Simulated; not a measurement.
**ScAl2: convergence and cost**

The task, for ScAl2: see how the occupation rule and width moves the results.

Program: an electronic-structure code. Level of theory: DFT r2SCAN, scalar-relativistic, plane waves, PAW. These are calculated values, not measurements.

1 further run of the same task is left out (set aside as unsound or not needed). Runs told in other sessions of the task aren't counted.

## (1) Starting point

Symmetry: Fd-3m, No. 227, cubic system. The conventional cell has a = 7.555 Å, b = 7.555 Å, c = 7.555 Å, α = 90.00°, β = 90.00°, γ = 90.00°. Sc (site symmetry -43m) has 12 Al at 3.13 Å and 4 Sc at 3.27 Å in its first shell of neighbours. Al (site symmetry -3m) is surrounded by 6 Al at 2.67 Å and 6 Sc at 3.13 Å.

As a file:

```xyz
6
Lattice="0.0000 3.7777 3.7777 3.7777 0.0000 3.7777 3.7777 3.7777 0.0000" Properties=species:S:1:pos:R:3 pbc="T T T"
Sc    3.7777    3.7777    3.7777
Sc    5.6665    5.6665    5.6665
Al    0.9444    0.9444    0.9444
Al    0.9444    2.8332    2.8332
Al    2.8332    0.9444    2.8332
Al    2.8332    2.8332    0.9444
```

The structure comes from the Materials Project (structure only); it is used as listed.

## (2) The base input

Input file input.yaml:

```yaml
crystal:
  lattice:
    - [0.0, 3.7776526849, 3.7776526849]
    - [3.7776526849, 0.0, 3.7776526849]
    - [3.7776526849, 3.7776526849, 0.0]
  atoms:
    - { symbol: Sc, position: [0.5, 0.5, 0.5] }
    - { symbol: Sc, position: [0.75, 0.75, 0.75] }
    - { symbol: Al, position: [0.125, 0.125, 0.125] }
    - { symbol: Al, position: [0.625, 0.125, 0.125] }
    - { symbol: Al, position: [0.125, 0.625, 0.125] }
    - { symbol: Al, position: [0.125, 0.125, 0.625] }
basis:
  ecutwfc: 500
kpoints:
  mp_grid: { grid: [8, 8, 8] }
hamiltonian:
  xc: r2scan
scf:
  occupations: { method: gaussian, width: 0.1 }
output:
  forces: true
  stress: true
  eigenvalues: true
  populations: true
  write_density: true
  write_potential: true
  elf: true
  volumetric_format: npy
```

It was run beforehand and gave: -1074.3397 eV/atom at zero smearing, pressure 0.03 GPa, largest force 0.000 eV/Å, no gap on the mesh, in 6 SCF cycles and 27 s.

## (3) Occupation rule and width: Gaussian 0.02 eV

Changes to input.yaml since step 2:

```diff
@@ -19,3 +19,3 @@
 scf:
-  occupations: { method: gaussian, width: 0.1 }
+  occupations: { method: gaussian, width: 0.02 }
 output:
@@ -24,6 +24 @@
   eigenvalues: true
-  populations: true
-  write_density: true
-  write_potential: true
-  elf: true
-  volumetric_format: npy
```

Command:

```
> dft run input.yaml --threads 1 --pin off --max-ram 2560MiB --backend cpu --events-out ev --progress --plain --runs-dir out
```

Standard output (excerpt; [...] marks lines left out):

```text
Warning: RAYON_NUM_THREADS=1 ignored (pool sized by the plan → 1); use --threads N
[...]
Pseudopotentials: kind: paw
Pseudopotential: Sc, paw, valence charge 11, recommended cutoff 500 eV (meta_gga), Sc.paw
Pseudopotential: Al, paw, valence charge 3, recommended cutoff 500 eV (meta_gga), Al.paw
Functional definition: r2SCAN
[...]
Crystal: 6 atoms, lattice volume = 107.819 Å³
Basis set: ecut = 500 eV, 2733 PW (Γ), exchange–correlation on 160×160×160 points (64 copies of the dense FFT grid, shifted against one another)
Bands: 23, of which v1, the nominal top of the filled ones, is band 17 counted from 1 (16 counted from 0)
Symmetry: 48 space group operations
Space group: Fd-3m (ITA 227), of the structure as read, at distance tolerance 4.8e-5 Å
k-points: 29 of 512
[...]
SCF iter   1: F=—  HF=-6445.987341 eV  |F-HF|=—  |Δ(HF+E_count)|=         —  Δρ=9.53e-3  dr2=1.48e-1  dr2_τ=3.10e-2  ethr=1.77e-3  ⟨swp⟩=6.8  Hψ=3537  notcnv=0
[...]
SCF iter   7: F=-6446.038135 eV  HF=-6446.038135 eV  |F-HF|=1.11e-8  |Δ(HF+E_count)|=   1.30e-7  Δρ=2.87e-6  dr2=1.87e-8  dr2_τ=6.50e-10  ethr=2.94e-10  ⟨swp⟩=5.8  Hψ=2387  notcnv=0
[...]
SCF converged after 7 iterations
Free energy (F): -6446.038135 eV
[...]
E sigma→0 (E₀):  -6446.037354 eV
Entropy (-TS):   -0.001561 eV (-0.260 meV/atom)
Fermi energy:    9.084661 eV
[...]
--- Forces (eV/Å), atoms counted from 1 ---
  atom   1  Sc    -0.00000000    -0.00000000     0.00000000
  atom   2  Sc    -0.00000000    -0.00000000    -0.00000000
  atom   3  Al    -0.00000000     0.00000000     0.00000000
  atom   4  Al     0.00000000     0.00000000     0.00000000
  atom   5  Al    -0.00000000     0.00000000     0.00000000
  atom   6  Al    -0.00000000    -0.00000000    -0.00000000
[...]
--- Stress (GPa, compression-positive) ---
        0.002936       0.000000       0.000000
        0.000000       0.002936      -0.000000
        0.000000       0.000000       0.002936
  P = ⅓ Tr σ = 0.0029 GPa (0.029 kbar)
--- Band table (eV; the first three rows and the last of 29) ---
  k-point 0: bands = ["-42.4485", "-42.4082", "-20.1403", "-20.1403", "-20.1403", "-20.0310", "-20.0310", "-20.0310", "-1.1859", "4.7896", "6.3085", "6.3085", "6.3085", "6.5820", "6.5820", "6.5820", "7.2532", "7.2532", "9.5061", "11.3071", "11.3071", "11.3071"]
[...]
```

It took 21 s on 1 thread of Intel Xeon at 2.50GHz (Skylake/Cascade Lake), shared host; peak memory 0.69 GiB.

Result: -1074.3396 eV/atom at zero smearing, pressure 0.00 GPa and no gap on the mesh.

## (4) Occupation rule and width set to Fermi–Dirac 0.1 eV

Changes to input.yaml since step 3:

```diff
@@ -19,3 +19,3 @@
 scf:
-  occupations: { method: gaussian, width: 0.02 }
+  occupations: { method: fermi_dirac, width: 0.1 }
 output:
```

Command:

```
> dft run input.yaml --threads 1 --pin off --max-ram 2560MiB --backend cpu --events-out ev --progress --plain --runs-dir out
```

Standard output (excerpt; [...] marks lines left out):

```text
[...]
SCF converged after 6 iterations
Free energy (F): -6446.102727 eV
[...]
E sigma→0 (E₀):  -6446.047136 eV
Entropy (-TS):   -0.111181 eV (-18.530 meV/atom)
Fermi energy:    9.099123 eV
[...]
--- Forces (eV/Å), atoms counted from 1 ---
  atom   1  Sc    -0.00000000     0.00000000     0.00000000
  atom   2  Sc    -0.00000000    -0.00000000     0.00000000
  atom   3  Al    -0.00000000     0.00000000     0.00000000
  atom   4  Al    -0.00000000     0.00000000    -0.00000000
  atom   5  Al    -0.00000000     0.00000000     0.00000000
  atom   6  Al    -0.00000000     0.00000000    -0.00000000
[...]
--- Stress (GPa, compression-positive) ---
        0.071879       0.000000       0.000000
        0.000000       0.071879      -0.000000
        0.000000       0.000000       0.071879
  P = ⅓ Tr σ = 0.0719 GPa (0.719 kbar)
--- Band table (eV; the first three rows and the last of 29) ---
  k-point 0: bands = ["-42.4338", "-42.3934", "-20.1260", "-20.1260", "-20.1260", "-20.0164", "-20.0164", "-20.0164", "-1.1913", "4.7797", "6.3071", "6.3071", "6.3071", "6.5793", "6.5793", "6.5793", "7.2564", "7.2564", "9.5035", "11.3081", "11.3081", "11.3081", "12.1073"]
[...]
```

Run time: 21 s. Hardware: 1 thread of Intel Xeon at 2.50GHz (Skylake/Cascade Lake), shared host; peak memory 0.68 GiB.

Result: -1074.3412 eV/atom at zero smearing, pressure 0.07 GPa and no gap on the mesh.

## (5) Occupation rule and width: Fermi–Dirac 0.2 eV

Changes to input.yaml since step 4:

```diff
@@ -19,3 +19,3 @@
 scf:
-  occupations: { method: fermi_dirac, width: 0.1 }
+  occupations: { method: fermi_dirac, width: 0.2 }
 output:
```

Command:

```
> dft run input.yaml --threads 1 --pin off --max-ram 2560MiB --backend cpu --events-out ev --progress --plain --runs-dir out
```

Standard output (excerpt; [...] marks lines left out):

```text
[...]
SCF converged after 7 iterations
Free energy (F): -6446.255379 eV
[...]
E sigma→0 (E₀):  -6446.058671 eV
Entropy (-TS):   -0.393416 eV (-65.569 meV/atom)
Fermi energy:    9.145625 eV
[...]
--- Forces (eV/Å), atoms counted from 1 ---
  atom   1  Sc    -0.00000000     0.00000000     0.00000000
  atom   2  Sc     0.00000000    -0.00000000     0.00000000
  atom   3  Al    -0.00000000     0.00000000     0.00000000
  atom   4  Al    -0.00000000     0.00000000    -0.00000000
  atom   5  Al    -0.00000000     0.00000000    -0.00000000
  atom   6  Al    -0.00000000     0.00000000    -0.00000000
[...]
--- Stress (GPa, compression-positive) ---
        0.191303       0.000000       0.000000
        0.000000       0.191303      -0.000000
        0.000000       0.000000       0.191303
  P = ⅓ Tr σ = 0.1913 GPa (1.913 kbar)
--- Band table (eV; the first three rows and the last of 29) ---
  k-point 0: bands = ["-42.4028", "-42.3624", "-20.0970", "-20.0970", "-20.0970", "-19.9872", "-19.9872", "-19.9872", "-1.1955", "4.7737", "6.3060", "6.3060", "6.3060", "6.5778", "6.5778", "6.5778", "7.2610", "7.2610", "9.5051", "11.3140", "11.3140", "11.3140", "12.1304", "12.1304", "12.7078"]
[...]
```

Wall time 25 s (1 thread of Intel Xeon at 2.50GHz (Skylake/Cascade Lake), shared host); peak memory 0.69 GiB.

Result: -1074.3431 eV/atom at zero smearing, pressure 0.19 GPa and no gap on the mesh.

## (6) Occupation rule and width set to Fermi–Dirac 0.3 eV

Changes to input.yaml since step 5:

```diff
@@ -19,3 +19,3 @@
 scf:
-  occupations: { method: fermi_dirac, width: 0.2 }
+  occupations: { method: fermi_dirac, width: 0.3 }
 output:
```

Command:

```
> dft run input.yaml --threads 1 --pin off --max-ram 2560MiB --backend cpu --events-out ev --progress --plain --runs-dir out
```

Standard output (excerpt; [...] marks lines left out):

```text
Warning: RAYON_NUM_THREADS=1 ignored (pool sized by the plan → 1); use --threads N
band count auto-derived: 26 (N_el = 34.0; filled up to band 17; 23 by the electrons, moments and atoms)
[...]
[... 4 set-up lines as earlier in the session ...]
[...]
Crystal: 6 atoms, lattice volume = 107.819 Å³
Basis set: ecut = 500 eV, 2733 PW (Γ), exchange–correlation on 160×160×160 points (64 copies of the dense FFT grid, shifted against one another)
Bands: 26, of which v1, the nominal top of the filled ones, is band 17 counted from 1 (16 counted from 0)
[... 2 set-up lines as earlier in the session ...]
k-points: 29 of 512
[...]
SCF iter   7: F=-6446.501539 eV  HF=-6446.501539 eV  |F-HF|=9.85e-10  |Δ(HF+E_count)|=   2.08e-8  Δρ=1.64e-6  dr2=2.47e-9  dr2_τ=2.13e-10  ethr=2.94e-10  ⟨swp⟩=3.0  Hψ=1940  notcnv=0
[...]
SCF converged after 7 iterations
Free energy (F): -6446.501539 eV
[...]
E sigma→0 (E₀):  -6446.054784 eV
Entropy (-TS):   -0.893511 eV (-148.918 meV/atom)
Fermi energy:    9.179114 eV
[...]
--- Forces (eV/Å), atoms counted from 1 ---
  atom   1  Sc     0.00000000    -0.00000000    -0.00000000
  atom   2  Sc     0.00000000    -0.00000000    -0.00000000
  atom   3  Al    -0.00000000     0.00000000     0.00000000
  atom   4  Al    -0.00000000     0.00000000    -0.00000000
  atom   5  Al    -0.00000000    -0.00000000     0.00000000
  atom   6  Al    -0.00000000     0.00000000    -0.00000000
[...]
--- Stress (GPa, compression-positive) ---
        0.432046       0.000000       0.000000
        0.000000       0.432046      -0.000000
        0.000000       0.000000       0.432046
  P = ⅓ Tr σ = 0.4320 GPa (4.320 kbar)
--- Band table (eV; the first three rows and the last of 29) ---
[... band rows left out ...]
[...]
```

Wall time 25 s (1 thread of Intel Xeon at 2.50GHz (Skylake/Cascade Lake), shared host); peak memory 0.69 GiB.

Result: -1074.3425 eV/atom at zero smearing, pressure 0.43 GPa and no gap on the mesh.

## (7) Occupation rule and width: Fermi–Dirac 0.5 eV

Changes to input.yaml since step 6:

```diff
@@ -19,3 +19,3 @@
 scf:
-  occupations: { method: fermi_dirac, width: 0.3 }
+  occupations: { method: fermi_dirac, width: 0.5 }
 output:
```

Command:

```
> dft run input.yaml --threads 1 --pin off --max-ram 2560MiB --backend cpu --events-out ev --progress --plain --runs-dir out
```

Standard output (excerpt; [...] marks lines left out):

```text
[...]
SCF converged after 6 iterations
Free energy (F): -6447.318129 eV
[...]
E sigma→0 (E₀):  -6446.017475 eV
Entropy (-TS):   -2.601307 eV (-433.551 meV/atom)
Fermi energy:    9.204113 eV
[...]
--- Forces (eV/Å), atoms counted from 1 ---
  atom   1  Sc     0.00000000     0.00000000    -0.00000000
  atom   2  Sc     0.00000000     0.00000000    -0.00000000
  atom   3  Al    -0.00000000     0.00000000     0.00000000
  atom   4  Al    -0.00000000     0.00000000    -0.00000000
  atom   5  Al    -0.00000000     0.00000000     0.00000000
  atom   6  Al    -0.00000000     0.00000000     0.00000000
[...]
--- Stress (GPa, compression-positive) ---
        1.330882      -0.000000       0.000000
       -0.000000       1.330882       0.000000
        0.000000      -0.000000       1.330882
  P = ⅓ Tr σ = 1.3309 GPa (13.309 kbar)
--- Band table (eV; the first three rows and the last of 29) ---
  k-point 0: bands = ["-42.2162", "-42.1754", "-19.9236", "-19.9236", "-19.9236", "-19.8128", "-19.8128", "-19.8128", "-1.2102", "4.7592", "6.3032", "6.3032", "6.3032", "6.5755", "6.5755", "6.5755", "7.2825", "7.2825", "9.5251", "11.3548", "11.3548", "11.3548", "12.2565", "12.2565", [...]
[...]
```

It took 24 s on 1 thread of Intel Xeon at 2.50GHz (Skylake/Cascade Lake), shared host; peak memory 0.7 GiB.

Read-out: -1074.3362 eV/atom at zero smearing, pressure 1.33 GPa and no gap on the mesh.

## (8) Occupation rule and width set to Methfessel–Paxton 0.01 eV

Changes to input.yaml since step 7:

```diff
@@ -19,3 +19,3 @@
 scf:
-  occupations: { method: fermi_dirac, width: 0.5 }
+  occupations: { method: methfessel_paxton, width: 0.01 }
 output:
```

Command:

```
> dft run input.yaml --threads 1 --pin off --max-ram 2560MiB --backend cpu --events-out ev --progress --plain --runs-dir out
```

Standard output (excerpt; [...] marks lines left out):

```text
Warning: RAYON_NUM_THREADS=1 ignored (pool sized by the plan → 1); use --threads N
[...]
[... 4 set-up lines as earlier in the session ...]
[...]
Crystal: 6 atoms, lattice volume = 107.819 Å³
Basis set: ecut = 500 eV, 2733 PW (Γ), exchange–correlation on 160×160×160 points (64 copies of the dense FFT grid, shifted against one another)
Bands: 23, of which v1, the nominal top of the filled ones, is band 17 counted from 1 (16 counted from 0)
[... 2 set-up lines as earlier in the session ...]
k-points: 29 of 512
[...]
Stability not checked: this state was not tested for a lower state beside it, because cold or Methfessel-Paxton smearing, or corrected tetrahedra, fill the levels in a way that the test cannot read (fill_not_monotonic; see scf.lower_state_search)
Free energy (F): -6446.037015 eV
[...]
E sigma→0 (E₀):  -6446.036935 eV
Entropy (-TS):   -0.000323 eV (-0.054 meV/atom)
Fermi energy:    9.087552 eV
[...]
--- Forces (eV/Å), atoms counted from 1 ---
  atom   1  Sc     0.00000000     0.00000000     0.00000000
  atom   2  Sc    -0.00000000    -0.00000000    -0.00000000
  atom   3  Al    -0.00000000     0.00000000     0.00000000
  atom   4  Al    -0.00000000     0.00000000    -0.00000000
  atom   5  Al    -0.00000000     0.00000000     0.00000000
  atom   6  Al    -0.00000000     0.00000000    -0.00000000
[...]
--- Stress (GPa, compression-positive) ---
       -0.003022       0.000000      -0.000000
       -0.000000      -0.003022       0.000000
        0.000000       0.000000      -0.003022
  P = ⅓ Tr σ = -0.0030 GPa (-0.030 kbar)
--- Band table (eV; the first three rows and the last of 29) ---
[... band rows left out ...]
[...]
```

It took 25 s on 1 thread of Intel Xeon at 2.50GHz (Skylake/Cascade Lake), shared host; peak memory 0.68 GiB.

Result: -1074.3395 eV/atom at zero smearing, pressure 0.00 GPa and no gap on the mesh.

## (9) Occupation rule and width set to Methfessel–Paxton 0.05 eV

Changes to input.yaml since step 8:

```diff
@@ -19,3 +19,3 @@
 scf:
-  occupations: { method: methfessel_paxton, width: 0.01 }
+  occupations: { method: methfessel_paxton, width: 0.05 }
 output:
```

Command:

```
> dft run input.yaml --threads 1 --pin off --max-ram 2560MiB --backend cpu --events-out ev --progress --plain --runs-dir out
```

Standard output (excerpt; [...] marks lines left out):

```text
Warning: RAYON_NUM_THREADS=1 ignored (pool sized by the plan → 1); use --threads N
[...]
[... 4 set-up lines as earlier in the session ...]
[...]
Crystal: 6 atoms, lattice volume = 107.819 Å³
Basis set: ecut = 500 eV, 2733 PW (Γ), exchange–correlation on 160×160×160 points (64 copies of the dense FFT grid, shifted against one another)
Bands: 23, of which v1, the nominal top of the filled ones, is band 17 counted from 1 (16 counted from 0)
[... 2 set-up lines as earlier in the session ...]
k-points: 29 of 512
[...]
Stability not checked: this state was not tested for a lower state beside it, because cold or Methfessel-Paxton smearing, or corrected tetrahedra, fill the levels in a way that the test cannot read (fill_not_monotonic; see scf.lower_state_search)
Free energy (F): -6446.037839 eV
[...]
E sigma→0 (E₀):  -6446.037819 eV
Entropy (-TS):   -0.000080 eV (-0.013 meV/atom)
Fermi energy:    9.079600 eV
[...]
--- Forces (eV/Å), atoms counted from 1 ---
  atom   1  Sc    -0.00000000    -0.00000000    -0.00000000
  atom   2  Sc     0.00000000     0.00000000    -0.00000000
  atom   3  Al    -0.00000000     0.00000000     0.00000000
  atom   4  Al    -0.00000000    -0.00000000    -0.00000000
  atom   5  Al    -0.00000000     0.00000000     0.00000000
  atom   6  Al    -0.00000000     0.00000000    -0.00000000
[...]
--- Stress (GPa, compression-positive) ---
       -0.000046      -0.000000       0.000000
        0.000000      -0.000046      -0.000000
        0.000000       0.000000      -0.000046
  P = ⅓ Tr σ = -0.0000 GPa (-0.000 kbar)
--- Band table (eV; the first three rows and the last of 29) ---
[... band rows left out ...]
[...]
```

Run time: 23 s. Hardware: 1 thread of Intel Xeon at 2.50GHz (Skylake/Cascade Lake), shared host; peak memory 0.69 GiB.

Result: -1074.3396 eV/atom at zero smearing, pressure 0.00 GPa and no gap on the mesh.

## (10) Occupation rule and width: Methfessel–Paxton 0.3 eV

Changes to input.yaml since step 9:

```diff
@@ -19,3 +19,3 @@
 scf:
-  occupations: { method: methfessel_paxton, width: 0.05 }
+  occupations: { method: methfessel_paxton, width: 0.3 }
 output:
```

Command:

```
> dft run input.yaml --threads 1 --pin off --max-ram 2560MiB --backend cpu --events-out ev --progress --plain --runs-dir out
```

Standard output (excerpt; [...] marks lines left out):

```text
Warning: RAYON_NUM_THREADS=1 ignored (pool sized by the plan → 1); use --threads N
[...]
[... 4 set-up lines as earlier in the session ...]
[...]
Crystal: 6 atoms, lattice volume = 107.819 Å³
Basis set: ecut = 500 eV, 2733 PW (Γ), exchange–correlation on 160×160×160 points (64 copies of the dense FFT grid, shifted against one another)
Bands: 23, of which v1, the nominal top of the filled ones, is band 17 counted from 1 (16 counted from 0)
[... 2 set-up lines as earlier in the session ...]
k-points: 29 of 512
[...]
Stability not checked: this state was not tested for a lower state beside it, because cold or Methfessel-Paxton smearing, or corrected tetrahedra, fill the levels in a way that the test cannot read (fill_not_monotonic; see scf.lower_state_search)
Free energy (F): -6446.049633 eV
[...]
E sigma→0 (E₀):  -6446.045077 eV
Entropy (-TS):   -0.018226 eV (-3.038 meV/atom)
Fermi energy:    9.083005 eV
[...]
--- Forces (eV/Å), atoms counted from 1 ---
  atom   1  Sc    -0.00000000    -0.00000000     0.00000000
  atom   2  Sc    -0.00000000     0.00000000    -0.00000000
  atom   3  Al    -0.00000000     0.00000000     0.00000000
  atom   4  Al    -0.00000000     0.00000000    -0.00000000
  atom   5  Al    -0.00000000     0.00000000     0.00000000
  atom   6  Al    -0.00000000     0.00000000    -0.00000000
[...]
--- Stress (GPa, compression-positive) ---
        0.037295       0.000000      -0.000000
        0.000000       0.037295       0.000000
       -0.000000       0.000000       0.037295
  P = ⅓ Tr σ = 0.0373 GPa (0.373 kbar)
--- Band table (eV; the first three rows and the last of 29) ---
[... band rows left out ...]
[...]
```

Wall time 22 s (1 thread of Intel Xeon at 2.50GHz (Skylake/Cascade Lake), shared host); peak memory 0.68 GiB.

Read-out: -1074.3408 eV/atom at zero smearing, pressure 0.04 GPa and no gap on the mesh.

## (11) Occupation rule and width: cold 0.01 eV

Changes to input.yaml since step 10:

```diff
@@ -19,3 +19,3 @@
 scf:
-  occupations: { method: methfessel_paxton, width: 0.3 }
+  occupations: { method: cold, width: 0.01 }
 output:
```

Command:

```
> dft run input.yaml --threads 1 --pin off --max-ram 2560MiB --backend cpu --events-out ev --progress --plain --runs-dir out
```

Standard output (excerpt; [...] marks lines left out):

```text
[...]
SCF converged after 6 iterations
Stability not checked: this state was not tested for a lower state beside it, because cold or Methfessel-Paxton smearing, or corrected tetrahedra, fill the levels in a way that the test cannot read (fill_not_monotonic; see scf.lower_state_search)
Free energy (F): -6446.037109 eV
[...]
E sigma→0 (E₀):  -6446.036963 eV
Entropy (-TS):   -0.000439 eV (-0.073 meV/atom)
Fermi energy:    9.088603 eV
[...]
--- Forces (eV/Å), atoms counted from 1 ---
  atom   1  Sc     0.00000000    -0.00000000     0.00000000
  atom   2  Sc     0.00000000     0.00000000     0.00000000
  atom   3  Al    -0.00000000    -0.00000000    -0.00000000
  atom   4  Al    -0.00000000     0.00000000    -0.00000000
  atom   5  Al    -0.00000000     0.00000000     0.00000000
  atom   6  Al    -0.00000000     0.00000000    -0.00000000
[...]
--- Stress (GPa, compression-positive) ---
       -0.001225       0.000000      -0.000000
        0.000000      -0.001225      -0.000000
       -0.000000      -0.000000      -0.001225
  P = ⅓ Tr σ = -0.0012 GPa (-0.012 kbar)
--- Band table (eV; the first three rows and the last of 29) ---
  k-point 0: bands = ["-42.4485", "-42.4082", "-20.1404", "-20.1404", "-20.1404", "-20.0311", "-20.0311", "-20.0311", "-1.1857", "4.7898", "6.3087", "6.3087", "6.3087", "6.5822", "6.5822", "6.5822", "7.2531", "7.2531", "9.5063", "11.3073", "11.3073", "11.3073", "12.0937"]
[...]
```

Run time: 23 s. Hardware: 1 thread of Intel Xeon at 2.50GHz (Skylake/Cascade Lake), shared host; peak memory 0.68 GiB.

Result: -1074.3395 eV/atom at zero smearing, pressure 0.00 GPa and no gap on the mesh.

(Part 1 of 2 ends here.)
